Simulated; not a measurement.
**ClFH4O4W: single points with varied inputs**

How do the results and run time of ClFH4O4W respond when the settings are drawn wide?

Computed with an electronic-structure code, Gaussian basis. Level: the settings change from run to run.

### Step 1. The relaxed structure

The geometry comes from an earlier relaxation with PBE0-D4 in a triple-zeta def2 set; it is a stationary point, not always the lowest conformer. W takes a core potential in def2 sets; no spin-orbit term is included.

SMILES `[OH][W]([OH])([OH])([OH])([F])[Cl]`, 11 atoms, charge 0, spin multiplicity 1.

Atoms are counted from 1 here; the program's logs count them from 0.

Bond lengths: O1–W2 1.883 Å, O1–H8 0.963 Å, W2–O3 1.855 Å, W2–O4 1.867 Å, W2–O5 1.873 Å, W2–F6 1.891 Å, W2–Cl7 2.418 Å, O3–H9 0.962 Å, O4–H10 0.961 Å, O5–H11 0.961 Å. Angles: W2–O1–H8 117.3°, O1–W2–O3 100.0°, O1–W2–O4 88.3°, O1–W2–O5 98.9°, O1–W2–F6 82.3°, O1–W2–Cl7 171.2°, O3–W2–O4 91.0°, O3–W2–O5 161.1°, O3–W2–F6 92.4°, O3–W2–Cl7 80.7°, O4–W2–O5 90.2°, O4–W2–F6 170.4°, O4–W2–Cl7 100.4°, O5–W2–F6 89.5°, O5–W2–Cl7 80.5°, F6–W2–Cl7 89.0°, W2–O3–H9 125.7°, W2–O4–H10 125.5° and more.

### Step 2. SVWN5/def2-TZVPP

This run has unrestricted orbitals.

File in.yaml:

```yaml
crystal:
  periodic: [false, false, false]
  atoms:
    - {symbol: O, position_ang: [0.231024, -1.924769, 0.026535]}
    - {symbol: W, position_ang: [-0.015071, -0.059260, 0.108035]}
    - {symbol: O, position_ang: [0.854402, 0.311077, 1.704422]}
    - {symbol: O, position_ang: [1.579774, 0.138315, -0.842648]}
    - {symbol: O, position_ang: [-0.994303, 0.172218, -1.471578]}
    - {symbol: F, position_ang: [-1.604649, -0.564769, 0.997988]}
    - {symbol: Cl, position_ang: [-0.654547, 2.257804, 0.373141]}
    - {symbol: H, position_ang: [-0.455828, -2.477770, 0.414490]}
    - {symbol: H, position_ang: [0.850940, 1.157003, 2.161463]}
    - {symbol: H, position_ang: [1.684383, 0.013518, -1.789279]}
    - {symbol: H, position_ang: [-1.476117, 0.976622, -1.682579]}
basis:
  gaussian: {orbitals: def2-TZVPP}
magnetization: {spin_polarized: true, initial_magnetization: 0}
hamiltonian: {xc: {name: SVWN5}}
output: {forces: true}
```

Launch:

```sh
$ dft run in.yaml --threads 2 --pin off --events-out ev --progress --plain --max-ram 32768MiB --backend cuda --devices 0, --max-vram 18GiB
```

Log:

```text
Functional definition: SVWN5
  name "SVWN5"
  cite "Dirac, Proc. Camb. Phil. Soc. 26, 376 (1930) doi:10.1017/S0305004100016108"
  cite "Slater, Phys. Rev. 81, 385 (1951) doi:10.1103/PhysRev.81.385"
  cite "Vosko, Wilk & Nusair, Can. J. Phys. 58, 1200 (1980) doi:10.1139/p80-159"
  exchange = slater_x
  correlation = vwn5_c
1625 factors; their error is unknown
mean field evaluation 1: about -25186.3469 eV, gradient 9.3e1 eV
mean field evaluation 2: about -24901.1055 eV, gradient 2.8e2 eV
mean field evaluation 4: about -25207.6330 eV, gradient 4.1e1 eV
mean field evaluation 8: about -25213.7514 eV, gradient 8.3e-1 eV
mean field evaluation 16: about -25213.7383 eV, gradient 1.3e-2 eV
mean field -25213.73830224 eV, -926.5877921216 hartree, gradient 4.7e-5 eV, S^2 0.000000; 0 other end points of the search recorded, 0 dependent functions left out
the calculation of the forces begins
reference -25213.73834341 eV, -926.5877936345 hartree; 38, 38 occupied and 271, 271 virtual orbitals, 1625 factors
Total energy: -25213.73834341 eV, -926.5877936345 hartree
Atom 0 at     0.231024    -1.924769     0.026535 Å, force     0.417176     0.351056    -0.236458 eV/Å
Atom 1 at    -0.015071    -0.059260     0.108035 Å, force    -0.156324     0.107945     0.074985 eV/Å
Atom 2 at     0.854402     0.311077     1.704422 Å, force     0.016238    -0.491651    -0.257232 eV/Å
Atom 3 at     1.579774     0.138315    -0.842648 Å, force    -0.019789     0.044593     0.516495 eV/Å
Atom 4 at    -0.994303     0.172218    -1.471578 Å, force     0.299311    -0.483506     0.145540 eV/Å
Atom 5 at    -1.604649    -0.564769     0.997988 Å, force     0.067788    -0.024717    -0.053560 eV/Å
Atom 6 at    -0.654547     2.257804     0.373141 Å, force     0.055301    -0.248467    -0.025628 eV/Å
Atom 7 at    -0.455828    -2.477770     0.414490 Å, force    -0.437252    -0.332992     0.247832 eV/Å
Atom 8 at     0.850940     1.157003     2.161463 Å, force    -0.023760     0.581921     0.280533 eV/Å
Atom 9 at     1.684383     0.013518    -1.789279 Å, force     0.085883    -0.070123    -0.580232 eV/Å
Atom 10 at    -1.476117     0.976622    -1.682579 Å, force    -0.304571     0.565939    -0.112275 eV/Å
Dipole moment:     0.154076    -0.156878    -0.291210 e Å
```

Run time: 7.5 s. Hardware: 1 × H100 (card shared with other runs) with 2 threads of AMD EPYC 7R13, shared host; peak host memory 0.87 GiB.

Largest force 0.652 eV/Å, dipole 1.75 D, ⟨S²⟩ 0.000.

### Step 3. r2SCAN50/def2-mTZVP

This run has unrestricted orbitals, atoms shaken by 0.15 Å.

File in.yaml:

```yaml
crystal:
  periodic: [false, false, false]
  atoms:
    - {symbol: O, position_ang: [0.269403, -1.722832, -0.106966]}
    - {symbol: W, position_ang: [0.191612, 0.050388, -0.048733]}
    - {symbol: O, position_ang: [0.925342, 0.160175, 1.634108]}
    - {symbol: O, position_ang: [1.430658, 0.346929, -1.019937]}
    - {symbol: O, position_ang: [-1.011751, 0.193469, -1.664218]}
    - {symbol: F, position_ang: [-1.793149, -0.416292, 1.234090]}
    - {symbol: Cl, position_ang: [-0.826460, 2.120476, 0.506846]}
    - {symbol: H, position_ang: [-0.357043, -2.715855, 0.470035]}
    - {symbol: H, position_ang: [1.004869, 1.251314, 2.258976]}
    - {symbol: H, position_ang: [1.740963, 0.056302, -1.728059]}
    - {symbol: H, position_ang: [-1.209322, 1.028688, -1.842249]}
basis:
  gaussian: {orbitals: def2-mTZVP}
magnetization: {spin_polarized: true, initial_magnetization: 0}
hamiltonian: {xc: {name: r2SCAN50}}
output: {forces: true}
```

Launch:

```sh
$ dft run in.yaml --threads 2 --pin off --events-out ev --progress --plain --max-ram 32768MiB --backend cpu
```

Log:

```text
Functional definition: r2SCAN50
  name "r2SCAN50"
  cite "Bursch, Neugebauer, Ehlert & Grimme, J. Chem. Phys. 156, 134105 (2022) doi:10.1063/5.0086040"
  cite "Furness, Kaplan, Ning, Perdew & Sun, J. Phys. Chem. Lett. 11, 8208 (2020) doi:10.1021/acs.jpclett.0c02405"
  cite "Furness, Kaplan, Ning, Perdew & Sun, J. Phys. Chem. Lett. 11, 9248 (2020) doi:10.1021/acs.jpclett.0c03077"
  parent r2scan
  parameter a = 0.5
  parameter k0 = 0.174
  parameter k1 = 0.065
  parameter a1 = 4.9479
  exchange = (1 - a)*r2scan_x(k0 = k0, k1 = k1, a1 = a1) + a*exact_x
  correlation = r2scan_c
1729 factors; integrals over basis functions are off by at most 8.6e-4 eV
mean field evaluation 1: about -25291.9228 eV, gradient 7.2e1 eV
mean field evaluation 2: about -25176.6463 eV, gradient 1.8e2 eV
mean field evaluation 4: about -25308.4674 eV, gradient 7.4e0 eV
mean field evaluation 8: about -25308.6919 eV, gradient 5.3e-1 eV
mean field evaluation 16: about -25308.7664 eV, gradient 2.0e-3 eV
mean field -25308.76643307 eV, -930.0800115173 hartree, gradient 4.5e-5 eV, S^2 0.000000; 0 other end points of the search recorded, 0 dependent functions left out
the calculation of the forces begins
reference -25308.76644274 eV, -930.0800118727 hartree; 38, 38 occupied and 147, 147 virtual orbitals, 1729 factors
Total energy: -25308.76644274 eV, -930.0800118727 hartree
Atom 0 at     0.269403    -1.722832    -0.106966 Å, force    -2.721899    -6.093430     2.468330 eV/Å
Atom 1 at     0.191612     0.050388    -0.048733 Å, force   -16.398059    -2.554982     8.966154 eV/Å
Atom 2 at     0.925342     0.160175     1.634108 Å, force     1.408330     6.118568     3.172503 eV/Å
Atom 3 at     1.430658     0.346929    -1.019937 Å, force     7.008494     6.455087     1.850260 eV/Å
Atom 4 at    -1.011751     0.193469    -1.664218 Å, force     2.858777    -5.253471     3.043770 eV/Å
Atom 5 at    -1.793149    -0.416292     1.234090 Å, force     2.439240    -0.186165    -1.745537 eV/Å
Atom 6 at    -0.826460     2.120476     0.506846 Å, force     0.671514     0.210200    -0.421228 eV/Å
Atom 7 at    -0.357043    -2.715855     0.470035 Å, force     2.690381     5.393102    -2.676470 eV/Å
Atom 8 at     1.004869     1.251314     2.258976 Å, force    -0.698090    -5.704725    -3.271253 eV/Å
Atom 9 at     1.740963     0.056302    -1.728059 Å, force     4.475146    -3.680641   -10.106794 eV/Å
Atom 10 at    -1.209322     1.028688    -1.842249 Å, force    -1.733834     5.296457    -1.279735 eV/Å
Dipole moment:     1.543768    -0.268244    -0.555215 e Å
```

Run time: 21 s. Hardware: 2 threads of AMD EPYC 7R13, shared host; peak memory 0.96 GiB.

Largest force 18.863 eV/Å, dipole 7.98 D, ⟨S²⟩ 0.000.

### Step 4. B3LYP5/def2-mTZVPP

File in.yaml:

```yaml
crystal:
  periodic: [false, false, false]
  atoms:
    - {symbol: O, position_ang: [0.231024, -1.924769, 0.026535]}
    - {symbol: W, position_ang: [-0.015071, -0.059260, 0.108035]}
    - {symbol: O, position_ang: [0.854402, 0.311077, 1.704422]}
    - {symbol: O, position_ang: [1.579774, 0.138315, -0.842648]}
    - {symbol: O, position_ang: [-0.994303, 0.172218, -1.471578]}
    - {symbol: F, position_ang: [-1.604649, -0.564769, 0.997988]}
    - {symbol: Cl, position_ang: [-0.654547, 2.257804, 0.373141]}
    - {symbol: H, position_ang: [-0.455828, -2.477770, 0.414490]}
    - {symbol: H, position_ang: [0.850940, 1.157003, 2.161463]}
    - {symbol: H, position_ang: [1.684383, 0.013518, -1.789279]}
    - {symbol: H, position_ang: [-1.476117, 0.976622, -1.682579]}
basis:
  gaussian: {orbitals: def2-mTZVPP}
hamiltonian: {xc: {name: B3LYP5}}
output: {forces: true}
```

Launched as before.

Log:

```text
Functional definition: B3LYP5
  name "B3LYP5"
  cite "Stephens, Devlin, Chabalowski & Frisch, J. Phys. Chem. 98, 11623 (1994) doi:10.1021/j100096a001"
  cite "Becke, Phys. Rev. A 38, 3098 (1988) doi:10.1103/PhysRevA.38.3098"
  cite "Lee, Yang & Parr, Phys. Rev. B 37, 785 (1988) doi:10.1103/PhysRevB.37.785"
  cite "Vosko, Wilk & Nusair, Can. J. Phys. 58, 1200 (1980) doi:10.1139/p80-159"
  parameter a0 = 0.2
  parameter ax = 0.72
  parameter ac = 0.81
  exchange = (1 - a0 - ax)*slater_x + ax*b88_x + a0*exact_x
  correlation = (1 - ac)*vwn5_c + ac*lyp_c
1639 factors; their error is unknown
mean field evaluation 1: about -25298.7548 eV, gradient 1.2e2 eV
mean field evaluation 2: about -25117.4423 eV, gradient 3.3e2 eV
mean field evaluation 4: about -25320.9098 eV, gradient 3.0e1 eV
mean field evaluation 8: about -25322.4521 eV, gradient 5.1e-1 eV
mean field evaluation 16: about -25322.5293 eV, gradient 3.3e-3 eV
mean field -25322.52927150 eV, -930.5857865006 hartree, gradient 6.7e-5 eV, S^2 0.000000; 0 other end points of the search recorded, 0 dependent functions left out
the calculation of the forces begins
reference -25322.52952599 eV, -930.5857958533 hartree; 38, 38 occupied and 165, 165 virtual orbitals, 1639 factors
Total energy: -25322.52952599 eV, -930.5857958533 hartree
Atom 0 at     0.231024    -1.924769     0.026535 Å, force     0.220166    -0.741574    -0.093502 eV/Å
Atom 1 at    -0.015071    -0.059260     0.108035 Å, force    -0.001843     0.159240     0.025126 eV/Å
Atom 2 at     0.854402     0.311077     1.704422 Å, force     0.440759     0.007233     0.720294 eV/Å
Atom 3 at     1.579774     0.138315    -0.842648 Å, force     0.796720     0.091194    -0.307860 eV/Å
Atom 4 at    -0.994303     0.172218    -1.471578 Å, force    -0.387589    -0.050281    -0.722362 eV/Å
Atom 5 at    -1.604649    -0.564769     0.997988 Å, force    -0.707943    -0.269855     0.395452 eV/Å
Atom 6 at    -0.654547     2.257804     0.373141 Å, force    -0.183403     0.644072     0.081364 eV/Å
Atom 7 at    -0.455828    -2.477770     0.414490 Å, force    -0.132701    -0.165932     0.079267 eV/Å
Atom 8 at     0.850940     1.157003     2.161463 Å, force     0.018676     0.180888     0.125549 eV/Å
Atom 9 at     1.684383     0.013518    -1.789279 Å, force     0.050304    -0.022226    -0.218095 eV/Å
Atom 10 at    -1.476117     0.976622    -1.682579 Å, force    -0.113147     0.167241    -0.085232 eV/Å
Dipole moment:     0.173648    -0.166992    -0.296760 e Å
```

It took 8 s on 2 threads of AMD EPYC 7R13, shared host; peak memory 0.73 GiB.

Largest force 0.859 eV/Å, dipole 1.84 D.

### Step 5. HSE06/def2-mTZVP

Options: charge +1, multiplicity 2, coordinates scaled by 0.92, D3(BJ) dispersion, the search for lower states set to full.

File in.yaml:

```yaml
crystal:
  periodic: [false, false, false]
  atoms:
    - {symbol: O, position_ang: [0.212543, -1.770787, 0.024412]}
    - {symbol: W, position_ang: [-0.013865, -0.054519, 0.099392]}
    - {symbol: O, position_ang: [0.786050, 0.286190, 1.568068]}
    - {symbol: O, position_ang: [1.453392, 0.127250, -0.775236]}
    - {symbol: O, position_ang: [-0.914759, 0.158441, -1.353851]}
    - {symbol: F, position_ang: [-1.476277, -0.519587, 0.918149]}
    - {symbol: Cl, position_ang: [-0.602183, 2.077180, 0.343290]}
    - {symbol: H, position_ang: [-0.419362, -2.279549, 0.381330]}
    - {symbol: H, position_ang: [0.782865, 1.064443, 1.988546]}
    - {symbol: H, position_ang: [1.549633, 0.012437, -1.646137]}
    - {symbol: H, position_ang: [-1.358027, 0.898493, -1.547973]}
basis:
  gaussian: {orbitals: def2-mTZVP}
total_charge: 1
magnetization: {spin_polarized: true, initial_magnetization: 1}
hamiltonian: {xc: {name: HSE06}, dispersion: d3bj}
scf: {lower_state_search: full}
output: {forces: true}
```

Same command.

Log:

```text
Functional definition: HSE06
  name "HSE06"
  cite "Heyd, Scuseria & Ernzerhof, J. Chem. Phys. 118, 8207 (2003) doi:10.1063/1.1564060"
  cite "Krukau, Vydrov, Izmaylov & Scuseria, J. Chem. Phys. 125, 224106 (2006) doi:10.1063/1.2404663"
  cite "Heyd & Scuseria, J. Chem. Phys. 120, 7274 (2004) doi:10.1063/1.1668634"
  cite "Ernzerhof & Perdew, J. Chem. Phys. 109, 3313 (1998) doi:10.1063/1.476928"
  cite "Perdew, Burke & Ernzerhof, Phys. Rev. Lett. 77, 3865 (1996) doi:10.1103/PhysRevLett.77.3865"
  parent pbe
  parameter a = 0.25
  parameter omega = 0.11/bohr
  # The whole range is PBE's own exchange, as in plane waves. The composition of these papers is wPBEh.
  exchange = pbe_x - a*pbe_x_sr(omega) + a*exact_x_sr(omega)
  correlation = pbe_c
1549 factors; their error is unknown
145 factors; integrals over basis functions are off by at most 2.4e-7 eV
mean field evaluation 1: about -25267.6986 eV, gradient 9.8e1 eV
mean field evaluation 2: about -25155.2589 eV, gradient 2.0e2 eV
mean field evaluation 4: about -25295.6289 eV, gradient 2.1e1 eV
mean field evaluation 8: about -25297.1211 eV, gradient 4.8e-1 eV
mean field evaluation 16: about -25297.2231 eV, gradient 1.6e-2 eV
mean field evaluation 32: about -25297.2231 eV, gradient 7.4e-5 eV
mean field evaluation 64: about -25296.2768 eV, gradient 4.1e0 eV
mean field evaluation 96: about -25280.8624 eV, gradient 9.4e0 eV
mean field evaluation 128: about -25297.1215 eV, gradient 7.5e-2 eV
mean field evaluation 160: about -25297.0433 eV, gradient 4.3e0 eV
mean field evaluation 192: about -25115.5853 eV, gradient 2.0e2 eV
mean field evaluation 224: about -25297.2231 eV, gradient 1.4e-5 eV
mean field evaluation 256: about -25297.2231 eV, gradient 1.8e-4 eV
mean field evaluation 288: about -25297.2231 eV, gradient 8.6e-4 eV
mean field evaluation 320: about -25297.2231 eV, gradient 2.4e-3 eV
mean field evaluation 352: about -25297.1213 eV, gradient 1.7e-1 eV
mean field evaluation 384: about -25296.8097 eV, gradient 7.8e0 eV
mean field -25297.22309328 eV, -929.6558016043 hartree, gradient 4.8e-6 eV, S^2 0.755545; 14 other end points of the search recorded, 0 dependent functions left out
the calculation of the forces begins
reference -25297.22313322 eV, -929.6558030721 hartree; 38, 37 occupied and 147, 148 virtual orbitals, 1549 factors
Total energy: -25297.44151897 eV, -929.6638286005 hartree
Atom 0 at     0.212543    -1.770787     0.024412 Å, force     4.698931    -3.559276    -2.475218 eV/Å
Atom 1 at    -0.013865    -0.054519     0.099392 Å, force     1.256388    -2.240293     0.159132 eV/Å
Atom 2 at     0.786050     0.286190     1.568068 Å, force     3.468251    -1.623804     4.838452 eV/Å
Atom 3 at     1.453392     0.127250    -0.775236 Å, force     5.379630     1.578163     1.240306 eV/Å
Atom 4 at    -0.914759     0.158441    -1.353851 Å, force    -1.951694    -1.981459    -5.391468 eV/Å
Atom 5 at    -1.476277    -0.519587     0.918149 Å, force    -6.234335    -1.709207     3.386981 eV/Å
Atom 6 at    -0.602183     2.077180     0.343290 Å, force    -1.401773     5.130007     0.511168 eV/Å
Atom 7 at    -0.419362    -2.279549     0.381330 Å, force    -3.854480    -3.827067     2.208073 eV/Å
Atom 8 at     0.782865     1.064443     1.988546 Å, force     0.769862     4.628597     3.758361 eV/Å
Atom 9 at     1.549633     0.012437    -1.646137 Å, force     1.320018    -0.703033    -5.753017 eV/Å
Atom 10 at    -1.358027     0.898493    -1.547973 Å, force    -3.450798     4.307373    -2.482770 eV/Å
Dipole moment:    -0.018132     0.506349    -0.230552 e Å
```

It took 2 min on 2 threads of AMD EPYC 7R13, shared host; peak memory 1.4 GiB.

Largest force 7.298 eV/Å, ⟨S²⟩ 0.756.

### Step 6. wB97M-V/def2-mTZVPP

This run has relativity set to scalar.

File in.yaml:

```yaml
crystal:
  periodic: [false, false, false]
  atoms:
    - {symbol: O, position_ang: [0.231024, -1.924769, 0.026535]}
    - {symbol: W, position_ang: [-0.015071, -0.059260, 0.108035]}
    - {symbol: O, position_ang: [0.854402, 0.311077, 1.704422]}
    - {symbol: O, position_ang: [1.579774, 0.138315, -0.842648]}
    - {symbol: O, position_ang: [-0.994303, 0.172218, -1.471578]}
    - {symbol: F, position_ang: [-1.604649, -0.564769, 0.997988]}
    - {symbol: Cl, position_ang: [-0.654547, 2.257804, 0.373141]}
    - {symbol: H, position_ang: [-0.455828, -2.477770, 0.414490]}
    - {symbol: H, position_ang: [0.850940, 1.157003, 2.161463]}
    - {symbol: H, position_ang: [1.684383, 0.013518, -1.789279]}
    - {symbol: H, position_ang: [-1.476117, 0.976622, -1.682579]}
basis:
  gaussian: {orbitals: def2-mTZVPP}
hamiltonian: {xc: {name: wB97M-V}, pseudopotentials: {relativity: scalar}}
output: {forces: true}
```

Launched as before.

Log:

```text
Functional definition: wB97M-V
  name "wB97M-V"
  cite "Mardirossian & Head-Gordon, J. Chem. Phys. 144, 214110 (2016) doi:10.1063/1.4952647"
  cite "Becke, J. Chem. Phys. 107, 8554 (1997) doi:10.1063/1.475007"
  cite "Vydrov & Van Voorhis, J. Chem. Phys. 133, 244103 (2010) doi:10.1063/1.3521275"
  # Of w^i u^j: cxij and so on, Table III.
  parameter omega = 0.3/bohr
  parameter cx = 0.15
  parameter cx01 = 1.007
  parameter cx10 = 0.259
  parameter css00 = 0.443
  parameter css04 = -1.437
  parameter css10 = -4.535
  parameter css20 = -3.390
  parameter css43 = 4.278
  parameter cos00 = 1.000
  parameter cos10 = 1.358
  parameter cos20 = 2.924
  parameter cos21 = -8.812
  parameter cos60 = -1.390
  parameter cos61 = 9.142
  parameter b = 6.0
  parameter c = 0.01
  gx(w, u) = 1 - cx + cx01*u + cx10*w
  gss(w, u) = css00 + css04*u^4 + css10*w + css20*w^2 + css43*w^4*u^3
  gos(w, u) = cos00 + cos10*w + (cos20 + cos21*u)*w^2 + (cos60 + cos61*u)*w^6
  exchange = spin_sum(e_x_unif_sr(omega)*gx(b97_w, b97_u_x)) + cx*exact_x_sr(omega) + exact_x_lr(omega)
  correlation = spin_sum(e_c_pw_mod_same_spin*gss(b97_w, b97_u_same))
      + integral(e_c_pw_mod_opposite_spin*gos(b97_w_opposite, b97_u_opposite)) + vv10(b, c)
1612 factors; their error is unknown
479 factors; integrals over basis functions are off by at most 6.3e-6 eV
mean field evaluation 1: about -25347.0895 eV, gradient 1.0e2 eV
mean field evaluation 2: about -25307.1798 eV, gradient 1.9e2 eV
mean field evaluation 4: about -25364.4070 eV, gradient 6.9e0 eV
mean field evaluation 8: about -25364.4898 eV, gradient 2.4e-1 eV
mean field evaluation 16: about -25364.5446 eV, gradient 1.3e-3 eV
mean field -25364.54461376 eV, -932.1298218497 hartree, gradient 8.8e-5 eV, S^2 0.000000; 0 other end points of the search recorded, 0 dependent functions left out
the calculation of the forces begins
reference -25364.54465891 eV, -932.1298235090 hartree; 38, 38 occupied and 165, 165 virtual orbitals, 1612 factors
Total energy: -25364.54465891 eV, -932.1298235090 hartree
Relativity: scalar
Atom 0 at     0.231024    -1.924769     0.026535 Å, force     0.128715    -0.284622    -0.057043 eV/Å
Atom 1 at    -0.015071    -0.059260     0.108035 Å, force     0.072646     0.033258    -0.013352 eV/Å
Atom 2 at     0.854402     0.311077     1.704422 Å, force     0.205644    -0.038016     0.301561 eV/Å
Atom 3 at     1.579774     0.138315    -0.842648 Å, force     0.373968     0.026882    -0.063549 eV/Å
Atom 4 at    -0.994303     0.172218    -1.471578 Å, force    -0.162276    -0.055616    -0.349298 eV/Å
Atom 5 at    -1.604649    -0.564769     0.997988 Å, force    -0.342700    -0.149143     0.191904 eV/Å
Atom 6 at    -0.654547     2.257804     0.373141 Å, force    -0.095576     0.297757     0.044892 eV/Å
Atom 7 at    -0.455828    -2.477770     0.414490 Å, force    -0.097688    -0.073149     0.056659 eV/Å
Atom 8 at     0.850940     1.157003     2.161463 Å, force    -0.012391     0.131875     0.047210 eV/Å
Atom 9 at     1.684383     0.013518    -1.789279 Å, force    -0.012847    -0.012865    -0.140188 eV/Å
Atom 10 at    -1.476117     0.976622    -1.682579 Å, force    -0.057496     0.123639    -0.018797 eV/Å
Dipole moment:     0.180020    -0.185421    -0.297743 e Å
```

Run time: 20 s. Hardware: 2 threads of AMD EPYC 7R13, shared host; peak memory 0.99 GiB.

Largest force 0.420 eV/Å, dipole 1.89 D.

(Part 1 of 2 ends here.)
